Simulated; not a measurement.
# The chromium atom (septet): density functionals in def2-QZVPP

What do functionals of several rungs give for the chromium atom (septet)?

The runs use an electronic-structure code, Gaussian basis; def2-QZVPP, all electrons in the functionals, frozen cores in the correlation of double hybrids and RPA.

Plan: SPW92, PBE, BLYP, revPBE, r2SCAN, B97M-V, PBE0, B3LYP, r2SCANh, r2SCAN0, BHLYP, CAM-B3LYP, wB97X-V, wB97M-V, HSE06, B2PLYP, PBE-QIDH.

## Step 1: The atom

A free atom, in its lowest state of this spin that the program finds.

1 atom, charge 0, spin multiplicity 7.

No dispersion term is added; B97M-V, wB97X-V, wB97M-V hold VV10 nonlocal correlation. B3LYP takes the VWN-RPA correlation. HSE06 is the plane-wave form.

## Step 2: SPW92 (unrestricted)

in.yaml

```yaml
crystal:
  periodic: [false, false, false]
  atoms:
    - {symbol: Cr, position_ang: [0.000000, 0.000000, 0.000000]}
basis:
  gaussian: {orbitals: "def2-QZVPP.json"}
magnetization: {spin_polarized: true, initial_magnetization: 6}
hamiltonian: {xc: {name: SPW92}}
```

Command:

```bash
dft run in.yaml --threads 1 --pin off --events-out ev --progress --plain --max-ram 2611MiB
```

The log of the run:

```text
Functional definition: SPW92
  name "SPW92"
  cite "Dirac, Proc. Camb. Phil. Soc. 26, 376 (1930) doi:10.1017/S0305004100016108"
  cite "Slater, Phys. Rev. 81, 385 (1951) doi:10.1103/PhysRev.81.385"
  cite "Perdew & Wang, Phys. Rev. B 45, 13244 (1992) doi:10.1103/PhysRevB.45.13244"
  exchange = slater_x
  correlation = pw_c
524 factors; their error is unknown
mean field evaluation 1: about -28353.0109 eV, gradient 4.9e1 eV
mean field evaluation 2: about -28206.9359 eV, gradient 1.4e2 eV
mean field evaluation 4: about -28358.9177 eV, gradient 1.5e1 eV
mean field evaluation 8: about -28359.6573 eV, gradient 8.8e-2 eV
mean field -28359.65733032 eV, -1042.1981840231 hartree, gradient 5.3e-5 eV, S^2 12.000101; 0 other end points of the search recorded, 0 dependent functions left out
reference -28359.65735962 eV, -1042.1981850997 hartree; 15, 9 occupied and 78, 84 virtual orbitals, 524 factors
Total energy: -28359.65735962 eV, -1042.1981850997 hartree
```

Wall time 0.95 s (1 thread of Intel Xeon, shared host).

From the report: ⟨S²⟩ of the determinant 12.000 (pure septet: 12.00).

## Step 3: PBE (unrestricted)

in.yaml: that of step 2 with these lines changed.

```diff
@@ -7,2 +7,3 @@
 magnetization: {spin_polarized: true, initial_magnetization: 6}
-hamiltonian: {xc: {name: SPW92}}
+hamiltonian: {xc: {name: PBE}}
+output: {orbitals: {seedname: orbitals}}
```

The command is unchanged.

The log of the run:

```text
Functional definition: PBE
  name "PBE"
  cite "Perdew, Burke & Ernzerhof, Phys. Rev. Lett. 77, 3865 (1996) doi:10.1103/PhysRevLett.77.3865"
  parent pbe
  parameter kappa = 0.804
  parameter beta = 0.06672455060314922
  exchange = pbe_x(kappa = kappa, mu = beta*pi^2/3)
  correlation = pbe_c(beta = beta)
524 factors; their error is unknown
mean field evaluation 1: about -28408.1183 eV, gradient 4.9e1 eV
mean field evaluation 2: about -28258.6083 eV, gradient 1.4e2 eV
mean field evaluation 4: about -28413.7827 eV, gradient 1.7e1 eV
mean field evaluation 8: about -28414.7834 eV, gradient 3.4e-2 eV
mean field -28414.78336778 eV, -1044.2240285340 hartree, gradient 6.9e-6 eV, S^2 12.000069; 0 other end points of the search recorded, 0 dependent functions left out
reference -28414.78340581 eV, -1044.2240299314 hartree; 15, 9 occupied and 78, 84 virtual orbitals, 524 factors
Total energy: -28414.78340581 eV, -1044.2240299314 hartree
```

It took 1.7 s on 1 thread of Intel Xeon, shared host.

From the report: ⟨S²⟩ of the determinant 12.000 (pure septet: 12.00).

## Step 4: BLYP (unrestricted)

in.yaml: that of step 3 with these lines changed.

```diff
@@ -7,3 +7,2 @@
 magnetization: {spin_polarized: true, initial_magnetization: 6}
-hamiltonian: {xc: {name: PBE}}
-output: {orbitals: {seedname: orbitals}}
+hamiltonian: {xc: {name: BLYP}}
```

The command is unchanged.

The log of the run:

```text
Functional definition: BLYP
  name "BLYP"
  cite "Becke, Phys. Rev. A 38, 3098 (1988) doi:10.1103/PhysRevA.38.3098"
  cite "Lee, Yang & Parr, Phys. Rev. B 37, 785 (1988) doi:10.1103/PhysRevB.37.785"
  parameter beta = 0.0042
  parameter a = 0.04918
  parameter b = 0.132
  parameter c = 0.2533
  parameter d = 0.349
  exchange = b88_x(beta = beta)
  correlation = lyp_c(a = a, b = b, c = c, d = d)
524 factors; their error is unknown
mean field evaluation 1: about -28415.1804 eV, gradient 4.9e1 eV
mean field evaluation 2: about -28262.6464 eV, gradient 1.5e2 eV
mean field evaluation 4: about -28421.0123 eV, gradient 1.7e1 eV
mean field evaluation 8: about -28422.0359 eV, gradient 8.7e-2 eV
mean field -28422.03595188 eV, -1044.4905560837 hartree, gradient 4.8e-5 eV, S^2 12.000314; 0 other end points of the search recorded, 0 dependent functions left out
reference -28422.03619241 eV, -1044.4905649231 hartree; 15, 9 occupied and 78, 84 virtual orbitals, 524 factors
Total energy: -28422.03619241 eV, -1044.4905649231 hartree
```

Run time: 1.9 s. Hardware: 1 thread of Intel Xeon, shared host.

From the report: ⟨S²⟩ of the determinant 12.000 (pure septet: 12.00).

## Step 5: revPBE (unrestricted)

in.yaml: that of step 4 with these lines changed.

```diff
@@ -7,2 +7,2 @@
 magnetization: {spin_polarized: true, initial_magnetization: 6}
-hamiltonian: {xc: {name: BLYP}}
+hamiltonian: {xc: {name: revPBE}}
```

The command is unchanged.

The log of the run:

```text
Functional definition: revPBE
  name "revPBE"
  cite "Zhang & Yang, Phys. Rev. Lett. 80, 890 (1998) doi:10.1103/PhysRevLett.80.890"
  cite "Perdew, Burke & Ernzerhof, Phys. Rev. Lett. 77, 3865 (1996) doi:10.1103/PhysRevLett.77.3865"
  parameter kappa = 1.245
  parameter beta = 0.06672455060314922
  exchange = pbe_x(kappa = kappa, mu = beta*pi^2/3)
  correlation = pbe_c(beta = beta)
524 factors; their error is unknown
mean field evaluation 1: about -28411.8331 eV, gradient 4.9e1 eV
mean field evaluation 2: about -28260.9237 eV, gradient 1.4e2 eV
mean field evaluation 4: about -28417.4298 eV, gradient 1.7e1 eV
mean field evaluation 8: about -28418.4742 eV, gradient 3.5e-2 eV
mean field -28418.47424442 eV, -1044.3596657488 hartree, gradient 3.8e-6 eV, S^2 12.000061; 0 other end points of the search recorded, 0 dependent functions left out
reference -28418.47429174 eV, -1044.3596674878 hartree; 15, 9 occupied and 78, 84 virtual orbitals, 524 factors
Total energy: -28418.47429174 eV, -1044.3596674878 hartree
```

It took 1.8 s on 1 thread of Intel Xeon, shared host.

From the report: ⟨S²⟩ of the determinant 12.000 (pure septet: 12.00).

## Step 6: r2SCAN (unrestricted)

in.yaml: that of step 5 with these lines changed.

```diff
@@ -7,2 +7,2 @@
 magnetization: {spin_polarized: true, initial_magnetization: 6}
-hamiltonian: {xc: {name: revPBE}}
+hamiltonian: {xc: {name: r2SCAN}}
```

The command is unchanged.

The log of the run:

```text
Functional definition: r2SCAN
  name "r2SCAN"
  cite "Furness, Kaplan, Ning, Perdew & Sun, J. Phys. Chem. Lett. 11, 8208 (2020) doi:10.1021/acs.jpclett.0c02405"
  cite "Furness, Kaplan, Ning, Perdew & Sun, J. Phys. Chem. Lett. 11, 9248 (2020) doi:10.1021/acs.jpclett.0c03077"
  parent r2scan
  parameter k0 = 0.174
  parameter k1 = 0.065
  parameter a1 = 4.9479
  exchange = r2scan_x(k0 = k0, k1 = k1, a1 = a1)
  correlation = r2scan_c
524 factors; their error is unknown
mean field evaluation 1: about -28414.4377 eV, gradient 4.7e1 eV
mean field evaluation 2: about -28311.1579 eV, gradient 1.4e2 eV
mean field evaluation 4: about -28420.4131 eV, gradient 7.5e0 eV
mean field evaluation 8: about -28420.5840 eV, gradient 3.8e-2 eV
mean field -28420.58401810 eV, -1044.4371985015 hartree, gradient 7.7e-6 eV, S^2 12.000053; 0 other end points of the search recorded, 0 dependent functions left out
reference -28420.58403656 eV, -1044.4371991797 hartree; 15, 9 occupied and 78, 84 virtual orbitals, 524 factors
Total energy: -28420.58403656 eV, -1044.4371991797 hartree
```

It took 2.6 s on 1 thread of Intel Xeon, shared host.

From the report: ⟨S²⟩ of the determinant 12.000 (pure septet: 12.00).

## Step 7: B97M-V (unrestricted)

in.yaml: that of step 6 with these lines changed.

```diff
@@ -7,2 +7,2 @@
 magnetization: {spin_polarized: true, initial_magnetization: 6}
-hamiltonian: {xc: {name: r2SCAN}}
+hamiltonian: {xc: {name: B97M-V}}
```

The command is unchanged.

The log of the run:

```text
Functional definition: B97M-V
  name "B97M-V"
  cite "Mardirossian & Head-Gordon, J. Chem. Phys. 142, 074111 (2015) doi:10.1063/1.4907719"
  cite "Becke, J. Chem. Phys. 107, 8554 (1997) doi:10.1063/1.475007"
  cite "Vydrov & Van Voorhis, J. Chem. Phys. 133, 244103 (2010) doi:10.1063/1.3521275"
  # Of w^i u^j: cxij and so on, Table III.
  parameter cx00 = 1.000
  parameter cx01 = 1.308
  parameter cx02 = 1.901
  parameter cx10 = 0.416
  parameter cx11 = 3.070
  parameter css00 = 1.000
  parameter css02 = -1.855
  parameter css10 = -5.668
  parameter css32 = -20.497
  parameter css42 = -20.364
  parameter cos00 = 1.000
  parameter cos01 = 1.573
  parameter cos03 = -6.298
  parameter cos10 = 2.535
  parameter cos32 = -6.427
  parameter b = 6.0
  parameter c = 0.01
  gx(w, u) = cx00 + cx01*u + cx02*u^2 + (cx10 + cx11*u)*w
  gss(w, u) = css00 + css02*u^2 + css10*w + (css32*w^3 + css42*w^4)*u^2
  gos(w, u) = cos00 + cos01*u + cos03*u^3 + cos10*w + cos32*w^3*u^2
  exchange = spin_sum(e_x_unif_s*gx(b97_w, b97_u_x))
  correlation = spin_sum(e_c_pw_mod_same_spin*gss(b97_w, b97_u_same))
      + integral(e_c_pw_mod_opposite_spin*gos(b97_w_opposite, b97_u_opposite)) + vv10(b, c)
524 factors; their error is unknown
mean field evaluation 1: about -28407.9237 eV, gradient 4.8e1 eV
mean field evaluation 2: about -28261.5082 eV, gradient 1.4e2 eV
mean field evaluation 4: about -28413.7323 eV, gradient 1.5e1 eV
mean field evaluation 8: about -28414.5826 eV, gradient 4.5e-2 eV
mean field -28414.58264145 eV, -1044.2166519773 hartree, gradient 8.4e-6 eV, S^2 12.000261; 0 other end points of the search recorded, 0 dependent functions left out
reference -28414.58269361 eV, -1044.2166538942 hartree; 15, 9 occupied and 78, 84 virtual orbitals, 524 factors
Total energy: -28414.58269361 eV, -1044.2166538942 hartree
```

It took 4.6 s on 1 thread of Intel Xeon, shared host.

From the report: ⟨S²⟩ of the determinant 12.000 (pure septet: 12.00).

## Step 8: PBE0 (unrestricted)

in.yaml: that of step 7 with these lines changed.

```diff
@@ -7,2 +7,3 @@
 magnetization: {spin_polarized: true, initial_magnetization: 6}
-hamiltonian: {xc: {name: B97M-V}}
+hamiltonian: {xc: {name: PBE0}}
+output: {orbitals: {seedname: orbitals}}
```

Launched as before.

The log of the run:

```text
Functional definition: PBE0
  name "PBE0"
  cite "Adamo & Barone, J. Chem. Phys. 110, 6158 (1999) doi:10.1063/1.478522"
  cite "Perdew, Burke & Ernzerhof, Phys. Rev. Lett. 77, 3865 (1996) doi:10.1103/PhysRevLett.77.3865"
  parent pbe
  parameter a = 0.25
  parameter kappa = 0.804
  parameter beta = 0.06672455060314922
  exchange = (1 - a)*pbe_x(kappa = kappa, mu = beta*pi^2/3) + a*exact_x
  correlation = pbe_c(beta = beta)
630 factors; their error is unknown
mean field evaluation 1: about -28410.2965 eV, gradient 4.3e1 eV
mean field evaluation 2: about -28315.6542 eV, gradient 1.3e2 eV
mean field evaluation 4: about -28415.3421 eV, gradient 4.9e0 eV
mean field evaluation 8: about -28415.4733 eV, gradient 1.4e-2 eV
mean field -28415.47329654 eV, -1044.2493829482 hartree, gradient 5.7e-6 eV, S^2 12.000040; 0 other end points of the search recorded, 0 dependent functions left out
reference -28415.47332513 eV, -1044.2493839989 hartree; 15, 9 occupied and 78, 84 virtual orbitals, 630 factors
Total energy: -28415.47332513 eV, -1044.2493839989 hartree
```

It took 2 s on 1 thread of Intel Xeon, shared host.

From the report: ⟨S²⟩ of the determinant 12.000 (pure septet: 12.00).

## Step 9: B3LYP (unrestricted)

in.yaml: that of step 8 with these lines changed.

```diff
@@ -7,3 +7,2 @@
 magnetization: {spin_polarized: true, initial_magnetization: 6}
-hamiltonian: {xc: {name: PBE0}}
-output: {orbitals: {seedname: orbitals}}
+hamiltonian: {xc: {name: B3LYP}}
```

Same command.

The log of the run:

```text
Functional definition: B3LYP
  name "B3LYP"
  cite "Stephens, Devlin, Chabalowski & Frisch, J. Phys. Chem. 98, 11623 (1994) doi:10.1021/j100096a001"
  cite "Becke, Phys. Rev. A 38, 3098 (1988) doi:10.1103/PhysRevA.38.3098"
  cite "Lee, Yang & Parr, Phys. Rev. B 37, 785 (1988) doi:10.1103/PhysRevB.37.785"
  cite "Vosko, Wilk & Nusair, Can. J. Phys. 58, 1200 (1980) doi:10.1139/p80-159"
  parameter a0 = 0.2
  parameter ax = 0.72
  parameter ac = 0.81
  exchange = (1 - a0 - ax)*slater_x + ax*b88_x + a0*exact_x
  correlation = (1 - ac)*vwn_rpa_c + ac*lyp_c
582 factors; their error is unknown
mean field evaluation 1: about -28416.0179 eV, gradient 4.5e1 eV
mean field evaluation 2: about -28309.9011 eV, gradient 1.4e2 eV
mean field evaluation 4: about -28421.4422 eV, gradient 6.1e0 eV
mean field evaluation 8: about -28421.6064 eV, gradient 1.7e-2 eV
mean field -28421.60635709 eV, -1044.4747687665 hartree, gradient 6.2e-5 eV, S^2 12.000237; 0 other end points of the search recorded, 0 dependent functions left out
reference -28421.60653668 eV, -1044.4747753662 hartree; 15, 9 occupied and 78, 84 virtual orbitals, 582 factors
Total energy: -28421.60653668 eV, -1044.4747753662 hartree
```

Wall time 1.9 s (1 thread of Intel Xeon, shared host).

From the report: ⟨S²⟩ of the determinant 12.000 (pure septet: 12.00).

## Step 10: r2SCANh (unrestricted)

in.yaml: that of step 9 with these lines changed.

```diff
@@ -7,2 +7,2 @@
 magnetization: {spin_polarized: true, initial_magnetization: 6}
-hamiltonian: {xc: {name: B3LYP}}
+hamiltonian: {xc: {name: r2SCANh}}
```

The command is unchanged.

The log of the run:

```text
Functional definition: r2SCANh
  name "r2SCANh"
  cite "Bursch, Neugebauer, Ehlert & Grimme, J. Chem. Phys. 156, 134105 (2022) doi:10.1063/5.0086040"
  cite "Furness, Kaplan, Ning, Perdew & Sun, J. Phys. Chem. Lett. 11, 8208 (2020) doi:10.1021/acs.jpclett.0c02405"
  cite "Furness, Kaplan, Ning, Perdew & Sun, J. Phys. Chem. Lett. 11, 9248 (2020) doi:10.1021/acs.jpclett.0c03077"
  parent r2scan
  parameter a = 0.1
  parameter k0 = 0.174
  parameter k1 = 0.065
  parameter a1 = 4.9479
  exchange = (1 - a)*r2scan_x(k0 = k0, k1 = k1, a1 = a1) + a*exact_x
  correlation = r2scan_c
539 factors; their error is unknown
mean field evaluation 1: about -28414.7371 eV, gradient 4.5e1 eV
mean field evaluation 2: about -28323.0566 eV, gradient 1.3e2 eV
mean field evaluation 4: about -28420.2072 eV, gradient 5.7e0 eV
mean field evaluation 8: about -28420.3249 eV, gradient 3.0e-2 eV
mean field -28420.32492784 eV, -1044.4276771100 hartree, gradient 6.2e-6 eV, S^2 12.000050; 0 other end points of the search recorded, 0 dependent functions left out
reference -28420.32494493 eV, -1044.4276777382 hartree; 15, 9 occupied and 78, 84 virtual orbitals, 539 factors
Total energy: -28420.32494493 eV, -1044.4276777382 hartree
```

Run time: 2.8 s. Hardware: 1 thread of Intel Xeon, shared host.

From the report: ⟨S²⟩ of the determinant 12.000 (pure septet: 12.00).

## Step 11: r2SCAN0 (unrestricted)

in.yaml: that of step 10 with these lines changed.

```diff
@@ -7,2 +7,2 @@
 magnetization: {spin_polarized: true, initial_magnetization: 6}
-hamiltonian: {xc: {name: r2SCANh}}
+hamiltonian: {xc: {name: r2SCAN0}}
```

The command is unchanged.

The log of the run:

```text
Functional definition: r2SCAN0
  name "r2SCAN0"
  cite "Bursch, Neugebauer, Ehlert & Grimme, J. Chem. Phys. 156, 134105 (2022) doi:10.1063/5.0086040"
  cite "Furness, Kaplan, Ning, Perdew & Sun, J. Phys. Chem. Lett. 11, 8208 (2020) doi:10.1021/acs.jpclett.0c02405"
  cite "Furness, Kaplan, Ning, Perdew & Sun, J. Phys. Chem. Lett. 11, 9248 (2020) doi:10.1021/acs.jpclett.0c03077"
  parent r2scan
  parameter a = 0.25
  parameter k0 = 0.174
  parameter k1 = 0.065
  parameter a1 = 4.9479
  exchange = (1 - a)*r2scan_x(k0 = k0, k1 = k1, a1 = a1) + a*exact_x
  correlation = r2scan_c
630 factors; their error is unknown
mean field evaluation 1: about -28415.0730 eV, gradient 4.2e1 eV
mean field evaluation 2: about -28337.7396 eV, gradient 1.2e2 eV
mean field evaluation 4: about -28419.8583 eV, gradient 3.6e0 eV
mean field evaluation 8: about -28419.9556 eV, gradient 3.0e-2 eV
mean field -28419.95559770 eV, -1044.4141044779 hartree, gradient 1.8e-5 eV, S^2 12.000049; 0 other end points of the search recorded, 0 dependent functions left out
reference -28419.95561253 eV, -1044.4141050225 hartree; 15, 9 occupied and 78, 84 virtual orbitals, 630 factors
Total energy: -28419.95561253 eV, -1044.4141050225 hartree
```

It took 2.8 s on 1 thread of Intel Xeon, shared host.

From the report: ⟨S²⟩ of the determinant 12.000 (pure septet: 12.00).

## Step 12: BHLYP (unrestricted)

in.yaml: that of step 11 with these lines changed.

```diff
@@ -7,2 +7,2 @@
 magnetization: {spin_polarized: true, initial_magnetization: 6}
-hamiltonian: {xc: {name: r2SCAN0}}
+hamiltonian: {xc: {name: BHLYP}}
```

The command is unchanged.

The log of the run:

```text
Functional definition: BHLYP
  name "BHLYP"
  cite "Becke, J. Chem. Phys. 98, 1372 (1993) doi:10.1063/1.464304"
  cite "Becke, Phys. Rev. A 38, 3098 (1988) doi:10.1103/PhysRevA.38.3098"
  cite "Lee, Yang & Parr, Phys. Rev. B 37, 785 (1988) doi:10.1103/PhysRevB.37.785"
  parameter a = 0.5
  exchange = (1 - a)*b88_x + a*exact_x
  correlation = lyp_c
678 factors; their error is unknown
mean field evaluation 1: about -28415.9525 eV, gradient 3.9e1 eV
mean field evaluation 2: about -28409.7823 eV, gradient 6.2e1 eV
mean field evaluation 4: about -28420.0450 eV, gradient 2.7e-1 eV
mean field evaluation 8: about -28420.1837 eV, gradient 8.8e-4 eV
mean field -28420.18373923 eV, -1044.4224885242 hartree, gradient 1.7e-5 eV, S^2 12.000282; 0 other end points of the search recorded, 0 dependent functions left out
reference -28420.18385804 eV, -1044.4224928906 hartree; 15, 9 occupied and 78, 84 virtual orbitals, 678 factors
Total energy: -28420.18385804 eV, -1044.4224928906 hartree
```

Run time: 2 s. Hardware: 1 thread of Intel Xeon, shared host.

From the report: ⟨S²⟩ of the determinant 12.000 (pure septet: 12.00).

## Step 13: CAM-B3LYP (unrestricted)

in.yaml: that of step 12 with these lines changed.

```diff
@@ -7,2 +7,2 @@
 magnetization: {spin_polarized: true, initial_magnetization: 6}
-hamiltonian: {xc: {name: BHLYP}}
+hamiltonian: {xc: {name: CAM-B3LYP}}
```

Same command.

The log of the run:

```text
Functional definition: CAM-B3LYP
  name "CAM-B3LYP"
  cite "Yanai, Tew & Handy, Chem. Phys. Lett. 393, 51 (2004) doi:10.1016/j.cplett.2004.06.011"
  cite "Iikura, Tsuneda, Yanai & Hirao, J. Chem. Phys. 115, 3540 (2001) doi:10.1063/1.1383587"
  cite "Becke, Phys. Rev. A 38, 3098 (1988) doi:10.1103/PhysRevA.38.3098"
  cite "Lee, Yang & Parr, Phys. Rev. B 37, 785 (1988) doi:10.1103/PhysRevB.37.785"
  cite "Vosko, Wilk & Nusair, Can. J. Phys. 58, 1200 (1980) doi:10.1139/p80-159"
  parameter alpha = 0.19
  parameter beta = 0.46
  parameter omega = 0.33/bohr
  parameter ac = 0.81
  # Exact exchange under (alpha + beta erf(omega r))/r, Becke's under what is left of 1/r.
  exchange = (1 - alpha - beta)*b88_x + beta*b88_x_sr(omega) + alpha*exact_x + beta*exact_x_lr(omega)
  correlation = (1 - ac)*vwn5_c + ac*lyp_c
582 factors; their error is unknown
95 factors; integrals over basis functions are off by at most 1.5e-4 eV
mean field evaluation 1: about -28417.4791 eV, gradient 4.2e1 eV
mean field evaluation 2: about -28406.6657 eV, gradient 7.7e1 eV
mean field evaluation 4: about -28422.1274 eV, gradient 6.0e-1 eV
mean field evaluation 8: about -28422.1795 eV, gradient 3.6e-3 eV
mean field -28422.17951867 eV, -1044.4958320659 hartree, gradient 1.1e-5 eV, S^2 12.000188; 0 other end points of the search recorded, 0 dependent functions left out
reference -28422.17960415 eV, -1044.4958352073 hartree; 15, 9 occupied and 78, 84 virtual orbitals, 582 factors
Total energy: -28422.17960415 eV, -1044.4958352073 hartree
```

It took 2.6 s on 1 thread of Intel Xeon, shared host.

From the report: ⟨S²⟩ of the determinant 12.000 (pure septet: 12.00).

## Step 14: wB97X-V (unrestricted)

in.yaml: that of step 13 with these lines changed.

```diff
@@ -7,2 +7,2 @@
 magnetization: {spin_polarized: true, initial_magnetization: 6}
-hamiltonian: {xc: {name: CAM-B3LYP}}
+hamiltonian: {xc: {name: wB97X-V}}
```

Launched as before.

The log of the run:

```text
Functional definition: wB97X-V
  name "wB97X-V"
  cite "Mardirossian & Head-Gordon, Phys. Chem. Chem. Phys. 16, 9904 (2014) doi:10.1039/C3CP54374A"
  cite "Becke, J. Chem. Phys. 107, 8554 (1997) doi:10.1063/1.475007"
  cite "Vydrov & Van Voorhis, J. Chem. Phys. 133, 244103 (2010) doi:10.1063/1.3521275"
  parameter omega = 0.3/bohr
  parameter cx = 0.167
  parameter cx1 = 0.603
  parameter cx2 = 1.194
  parameter css0 = 0.556
  parameter css1 = -0.257
  parameter cos0 = 1.219
  parameter cos1 = -1.850
  parameter b = 6.0
  parameter c = 0.01
  exchange = spin_sum(e_x_unif_sr(omega)*poly(b97_u_x, 1 - cx, cx1, cx2)) + cx*exact_x_sr(omega) + exact_x_lr(omega)
  correlation = spin_sum(e_c_pw_same_spin*poly(b97_u_same, css0, css1))
      + integral(e_c_pw_opposite_spin*poly(b97_u_opposite, cos0, cos1)) + vv10(b, c)
582 factors; their error is unknown
70 factors; integrals over basis functions are off by at most 6.6e-4 eV
mean field evaluation 1: about -28412.5588 eV, gradient 4.0e1 eV
mean field evaluation 2: about -28408.4608 eV, gradient 5.9e1 eV
mean field evaluation 4: about -28416.7828 eV, gradient 3.2e-1 eV
mean field evaluation 8: about -28416.8287 eV, gradient 5.2e-2 eV
mean field -28416.82870518 eV, -1044.2991932969 hartree, gradient 1.9e-5 eV, S^2 12.000125; 0 other end points of the search recorded, 0 dependent functions left out
reference -28416.82870756 eV, -1044.2991933846 hartree; 15, 9 occupied and 78, 84 virtual orbitals, 582 factors
Total energy: -28416.82870756 eV, -1044.2991933846 hartree
```

It took 4.5 s on 1 thread of Intel Xeon, shared host.

From the report: ⟨S²⟩ of the determinant 12.000 (pure septet: 12.00).

[end of part 1 of 2]
